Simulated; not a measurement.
# Nb2Ru (Fmmm): a series of runs

Runs on Nb2Ru. Level: PBEsol. Tasks: phonons, elastic constants.

Everything below comes from runs of the program. Logs are shortened: lines on timing, memory, paths and dates and some standing lists are left out, and cuts for length are marked.

## 1. The structure

It takes space group Fmmm (No. 69, orthorhombic). Conventional cell: a = 3.288 Å, b = 4.659 Å, c = 13.244 Å, α = 90.00°, β = 90.00°, γ = 90.00°. Ru (site symmetry mmm) is surrounded by 4 Nb at 2.69 Å and 4 Ru at 2.85 Å. Around Nb (site symmetry mm2) lie 2 Ru at 2.69 Å and 6 Nb at 2.85 to 2.89 Å.

The cell comes from a database or a generator and needn't be the stable form of this composition.

## 2. Phonons, PBEsol

The input, input.yaml:

```yaml
crystal:
  lattice:
    - [0.0, 2.329654, 6.622188]
    - [1.643766, 0.0, 6.622188]
    - [1.643766, 2.329654, 0.0]
  atoms:
    - { symbol: Ru, position: [0.0, 0.0, 0.0] }
    - { symbol: Nb, position: [0.660405, 0.660405, 0.339595] }
    - { symbol: Nb, position: [0.339595, 0.339595, 0.660405] }
hamiltonian:
  xc: pbesol
  pseudopotentials: { kind: paw }
kpoints:
  mp_grid: { grid: [8, 8, 8] }
scf:
  occupations: { method: fermi_dirac, width: 0.05 }
phonons:
  method: dfpt
```

Potentials or basis: built-in PAW.

Launch:

```sh
$ dft run input.yaml --threads 2 --pin off --max-ram 5632MiB --backend cpu --events-out ev --progress --plain --runs-dir out
```

Output:

```text
Warning: crystal.symmetry: narrowed to the stabiliser of the run's FFT grids — unitary ops 8 → 2. A phonons.method: dfpt run fills in the rows of the dynamical matrix that it does not solve by its symmetry operations, which is exact only for operations that map its FFT grids onto themselves: filled in by any other, the frequencies could depend on the order in which like atoms are typed, or, by more than the grids' own error, on where the crystal sits among the grids' points. Excluded: 6 operations. The run can therefore solve more perturbations, solve them on more k-points, or both, and cost more. What has been solved is averaged at the end over the group as it would stand without this narrowing, so modes that an excluded operation of that group ties stay degenerate at the zone centre, at a listed wavevector and on phonons.qmesh. The frequencies solved at two wavevectors that only an excluded operation relates can part slightly; on phonons.qmesh the dispersion is of the mean of their matrices. The dense grid has 48×48×20 points. For the rotation: 6 operations, which mix axes that have unlike numbers of points; another cutoff seldom mends that. The grid is laid along the cell's vectors as typed: typing the cell on vectors that the crystal's rotations map onto one another may mend it. phonons.method: fd is no sure way round: it reduces its displacements by the same operations, its group is not narrowed and it draws no notice of that. dft run --dry-run shows the grid and draws this notice; the count of symmetry operations that it prints for the crystal is that of the run's own SCF. More: phonons.method in the input reference, under Limitations
Warning: RAYON_NUM_THREADS=2 ignored (pool sized by the plan → 2); use --threads N
Engine: dft, x86_64-unknown-linux-gnu
Pseudopotentials: kind: paw
Pseudopotential: Ru, paw, valence charge 16, recommended cutoff 420 eV (normal), Ru.paw
Pseudopotential: Nb, paw, valence charge 13, recommended cutoff 420 eV (normal), Nb.paw
Functional definition: PBEsol
  exchange = pbesol_x
  correlation = pbesol_c
Crystal: 3 atoms, lattice volume = 50.718 Å³
Basis set: ecut = 420 eV, 993 PW (Γ), exchange–correlation on 96×96×40 points (8 copies of the dense FFT grid, shifted against one another)
Bands: 26, of which v1, the nominal top of the filled ones, is band 21 counted from 1 (20 counted from 0)
Symmetry: 8 space group operations
k-points: 260 of 512 (irreducible under 1 space group operation, time reversal used)
Non-local potential: Ru, projectors of the file, l = 0: 3, l = 1: 2, l = 2: 2, l = 3: 1
Non-local potential: Nb, projectors of the file, l = 0: 3, l = 1: 2, l = 2: 2, l = 3: 1
PAW form: soft (Blöchl's): semilocal exchange-correlation on the pseudo side does not see the compensation charge
PAW frozen core: Ru, regenerated for the run's functional, and the local potential with it (the file was generated under x = pbe(κ = 0.804, μ = 0.2195149727645171), c = pbe(β = 0.06672455060314922))
PAW frozen core: Nb, regenerated for the run's functional, and the local potential with it (the file was generated under x = pbe(κ = 0.804, μ = 0.2195149727645171), c = pbe(β = 0.06672455060314922))
PAW one-centre angular grid: Ru, 590 points (default); XC on 64 Gauss nodes
PAW one-centre angular grid: Nb, 590 points (default); XC on 64 Gauss nodes
Initial density: superposition of atomic densities (neutral atoms: chi_scale 0, normalization atom), corrected by the library's trained network
Initial wavefunctions: pseudopotential atomic-orbital guess
Functional: x = pbesol(κ = 0.804, μ = 0.12345679012345678), c = pbesol(β = 0.046)
SCF iter   1: F=—  HF=-14807.559151 eV  |F-HF|=—  |Δ(HF+E_count)|=         —  Δρ=1.16e-2  dr2=9.47e-2  ethr=1.77e-3  ⟨swp⟩=4.9  Hψ=24452  notcnv=0
preconditioner: auto → Kerker (q_TF=auto, 2.644 Å⁻¹)  [metal: Δε(μ)=0.010 eV  Ē_g=4.272 eV  σ=0.050 eV  W_gap=0.05  n_scr=12 (ndim 8)  ℏωp=22.1 eV  f_vac=0.000  D(μ)=3.28/eV (n_scr^D=40)]
SCF iter   2: F=—  HF=-14807.552418 eV  |F-HF|=—  |Δ(HF+E_count)|=   6.73e-3  Δρ=4.78e-3  dr2=1.46e-2  ethr=2.25e-4  ⟨swp⟩=1.8  Hψ=9398  notcnv=0
SCF iter   3: F=—  HF=-14807.550707 eV  |F-HF|=—  |Δ(HF+E_count)|=   1.71e-3  Δρ=9.39e-4  dr2=2.15e-4  ethr=3.48e-5  ⟨swp⟩=1.9  Hψ=8846  notcnv=0
SCF iter   4: F=—  HF=-14807.550676 eV  |F-HF|=—  |Δ(HF+E_count)|=   3.05e-5  Δρ=1.11e-4  dr2=5.20e-6  ethr=5.11e-7  ⟨swp⟩=2.4  Hψ=11605  notcnv=0
SCF iter   5: F=—  HF=-14807.550675 eV  |F-HF|=—  |Δ(HF+E_count)|=   1.01e-6  Δρ=3.80e-5  dr2=1.64e-6  ethr=1.24e-8  ⟨swp⟩=2.5  Hψ=11476  notcnv=0
SCF iter   6: F=—  HF=-14807.550676 eV  |F-HF|=—  |Δ(HF+E_count)|=   1.50e-7  Δρ=1.05e-5  dr2=2.81e-8  ethr=3.91e-9  ⟨swp⟩=1.1  Hψ=6773  notcnv=0
SCF iter   7: F=—  HF=-14807.550676 eV  |F-HF|=—  |Δ(HF+E_count)|=   4.74e-9  Δρ=2.07e-6  dr2=1.12e-9  ethr=6.70e-11  ⟨swp⟩=2.0  Hψ=11365  notcnv=0
SCF iter   8: F=—  HF=-14807.550676 eV  |F-HF|=—  |Δ(HF+E_count)|=  1.18e-10  Δρ=2.67e-7  dr2=3.02e-11  ethr=2.66e-12  ⟨swp⟩=2.4  Hψ=12066  notcnv=0
SCF iter   9: F=-14807.550676 eV  HF=-14807.550676 eV  |F-HF|=1.82e-12  |Δ(HF+E_count)|=    0.00e0  Δρ=6.05e-8  dr2=2.27e-12  ethr=1.00e-12  ⟨swp⟩=5.1  Hψ=27087  notcnv=0
SCF 1 converged in 9 iterations: F = -14807.550676 eV  dr2 = 2.27e-12
DFPT response loops at Γ: preconditioner auto → Kerker (q_TF=auto, 2.644 Å⁻¹) (partly filled bands, converged f_vac=0.000); β = 1.00, the filter's whole step (`scf.mixing.beta` (0.50) is not read by the response loops under this deck's `scf.mixing.preconditioner`; to damp them name `kerker` or `kerker_dos`, under which they read `scf.mixing.beta`, and type it under 1.00, their step now; both keys bind the ground state too); Broyden in place of MSR1
SCF converged after 9 iterations
Free energy (F): -14807.550676 eV
Harris-Foulkes:  -14807.550676 eV  (|F-HF|=1.82e-12)
Internal energy: -14807.523034 eV  (E = F + TS)
E sigma→0 (E₀):  -14807.536855 eV
Entropy (-TS):   -0.027642 eV (-9.214 meV/atom)
Fermi energy:    18.863508 eV
--- Per-component energies (eV) ---
  E_band       = -237.059726
  E_kinetic    = 1301.547592
  E_local      = -2954.468038  (includes V_loc(G=0)·N_el)
  E_nonlocal   = 587.550614
  E_hartree    = 965.450058
  E_xc         = -537.416814
  E_vxc        = -662.306832  (∫ρ·V_xc dr)
  E_paw        = -9434.927434  (= ΣΔE_a)
  E_vpaw       = -440.283035  (= ΣTr[D̂ρ^β])
  E_aug_tail   = -0.000182  (compensation charges beyond the density's cutoff)
  E_ewald      = -4735.889542
  E_core_change = 0.630714  (= ΣΔE_core)
  E_smearing   = -0.027642  (= −TS)
  E_closure    = -0.000000  (closes the sum)
  Σ components = -14807.550676   (vs F -14807.550676, Δ=0.00e0)
--- Band table (eV; the first three rows and the last of 260) ---
  k-point 0: bands = ["-53.7073", "-35.7532", "-35.6449", "-23.7699", "-23.6297", "-23.4261", "-12.1959", "-11.5236", "-11.4300", "-11.2333", "-11.1236", "-11.1183", "12.1969", "14.2116", "14.8805", "15.6914", "16.9222", "17.2975", "17.6193", "18.1448", "18.6128", "18.6129", "19.4874", "19.7244", "21.5307", "21.6144"]
  k-point 1: bands = ["-53.7027", "-35.7307", "-35.6299", "-23.7650", "-23.6548", "-23.4513", "-12.1569", "-11.6060", "-11.4426", "-11.3499", "-11.1923", "-11.1674", "12.6644", "14.5684", "15.2756", "15.7413", "16.7744", "17.2496", "17.6067", "17.6765", "18.3660", "18.6843", "19.2027", "19.6391", "21.2190", "21.6208"]
  k-point 2: bands = ["-53.6916", "-35.6741", "-35.5954", "-23.7532", "-23.7352", "-23.4911", "-12.0859", "-11.8795", "-11.6721", "-11.5028", "-11.2478", "-11.2015", "13.8072", "15.0457", "15.4657", "15.8947", "16.5890", "17.0276", "17.4729", "17.7508", "18.1447", "18.5818", "18.9102", "20.5085", "21.2300", "21.7015"]
  k-point 259: bands = ["-53.6758", "-35.5701", "-35.5690", "-23.8752", "-23.7365", "-23.5182", "-12.3309", "-12.3129", "-11.6904", "-11.6734", "-11.2428", "-11.2359", "14.1732", "14.7079", "15.5218", "15.8278", "16.3671", "16.9995", "17.9345", "18.3874", "18.7932", "19.2755", "20.6666", "21.5491", "21.7372", "22.0759"]
--- Phonons (Γ-DFPT): 6 representative perturbations + reference, on 260 of 512 k-points (Σ response iterations 19) ---
  ASR residual: 1.494e-3 → 0.000e0 eV/Å²; symmetrization residual: 1.514e-5 eV/Å²
  The last average, over the group as it would stand without the narrowing to the FFT grids, took up to 2.323e-6 eV/Å² of the zone centre's force constants
  ASR residual per site (eV/Å²): 1.49e-3 3.41e-4 3.41e-4
  Γ frequencies (cm⁻¹): 0.00 0.00 0.00 117.03 120.15 123.31 153.09 183.63 195.08
  non-analytic LO–TO correction: not included (Born effective charges unavailable; polar crystals: no LO–TO splitting at Γ)
```

It took 2.7 min on 2 threads of Intel Xeon Platinum 8259CL at 2.50GHz (Skylake/Cascade Lake), shared host; peak memory 1.3 GiB.

What came out:

- Free energy: -14807.5507 eV
- Band gap on the k mesh: none (metal or under the smearing width)
- Highest phonon frequency at Γ: 195 cm⁻¹

Levels at points of the mesh, in eV from the Fermi level:
| k point | band 17 | band 18 | band 19 | band 20 | band 21 | band 22 | band 23 | band 24 | band 25 | band 26 |
| --- | --- | --- | --- | --- | --- | --- | --- | --- | --- | --- |
| (0.00, 0.00, 0.00) | -1.94 | -1.57 | -1.24 | -0.72 | -0.25 | -0.25 | 0.62 | 0.86 | 2.67 | 2.75 |
| (0.00, 0.00, -0.50) | -2.50 | -1.86 | -0.93 | -0.48 | -0.07 | 0.41 | 1.80 | 2.69 | 2.87 | 3.21 |
| (0.00, -0.50, 0.00) | -2.50 | -1.86 | -0.93 | -0.48 | -0.07 | 0.41 | 1.80 | 2.69 | 2.87 | 3.21 |
| (0.00, -0.50, -0.50) | -2.86 | -1.34 | -1.30 | -0.87 | 0.04 | 1.26 | 1.61 | 3.95 | 4.72 | 5.55 |
| (-0.50, 0.00, 0.00) | -2.50 | -1.86 | -0.93 | -0.48 | -0.07 | 0.41 | 1.80 | 2.69 | 2.87 | 3.21 |
| (-0.50, 0.00, -0.50) | -3.36 | -3.33 | 0.55 | 1.26 | 1.31 | 1.47 | 1.91 | 2.79 | 2.82 | 2.94 |
| (-0.50, -0.50, 0.00) | -1.62 | -1.34 | -1.11 | -0.67 | -0.26 | -0.25 | -0.16 | 1.12 | 2.22 | 2.55 |
| (-0.50, -0.50, -0.50) | -2.50 | -1.86 | -0.93 | -0.48 | -0.07 | 0.41 | 1.80 | 2.69 | 2.87 | 3.21 |

Phonon frequencies in cm⁻¹ (negative: imaginary):
```tsv
q point	frequencies
(0.000, 0.000, 0.000)	0 0 0 117 120 123 153 184 195
```

Caveat: the PAW data sets come from PBE, with cores solved anew for the run's functional, which leaves a small shift of forces and pressure.

## 3. Elastic constants, PBEsol

Edit input.yaml of step 2 so:

```diff
@@ -16,3 +16,7 @@
   occupations: { method: fermi_dirac, width: 0.05 }
-phonons:
-  method: dfpt
+output:
+  forces: true
+  stress: true
+elastic:
+  mode: clamped_ion
+  stencil: two_point
```

Potentials or basis: built-in PAW.

Launch:

```sh
$ dft run input.yaml --threads 2 --pin off --max-ram 5632MiB --backend cpu --events-out ev --progress --plain --runs-dir out
```

Run time: 72 s. Hardware: 2 threads of Intel Xeon Platinum 8259CL at 2.50GHz (Skylake/Cascade Lake), shared host; peak memory 0.58 GiB.

It converged, with:

| Quantity | Value |
| --- | --- |
| Free energy | -14807.5507 eV |
| Pressure | -9.8 GPa |
| Largest force | 0.106 eV/Å |
| Band gap on the k mesh | none (metal or under the smearing width) |
| Voigt bulk modulus | 185 GPa |

Forces in eV/Å, atoms in the order of the input:
```
Ru   0.000  0.000  0.000
Nb   0.000  0.000 -0.106
Nb   0.000  0.000  0.106
```

Stress tensor (GPa, compression positive):
```
-10.15   0.00   0.00
  0.00  -9.24   0.00
  0.00   0.00  -9.91
```

Levels at points of the mesh, in eV from the Fermi level:
```
             k point  band 19  band 20  band 21  band 22  band 23  band 24
  (0.00, 0.00, 0.00)    -1.24    -0.72    -0.25    -0.25     0.62     0.86
 (0.00, 0.00, -0.50)    -0.93    -0.48    -0.07     0.41     1.80     2.69
(0.00, -0.50, -0.50)    -1.30    -0.87     0.04     1.26     1.61     3.95
(-0.50, 0.00, -0.50)     0.55     1.26     1.31     1.47     1.91     2.79
(-0.50, -0.50, 0.00)    -1.11    -0.67    -0.26    -0.25    -0.16     1.12
```

Elastic tensor in Voigt notation (GPa, ions clamped, in the Cartesian axes of the cell as first typed):
```
243 122 185   0   0   0
123 278 122   0   0   0
185 121 289   0   0   0
  0   0   0  59   0   0
  0   0   0   0  88   0
  0   0   0   0   0  67
```

Caveat: the cell is more than 3 GPa from zero pressure, which shifts response properties; elastic constants of metals need much finer meshes, so these are rough; the PAW data sets come from PBE, with cores solved anew for the run's functional, which leaves a small shift of forces and pressure.
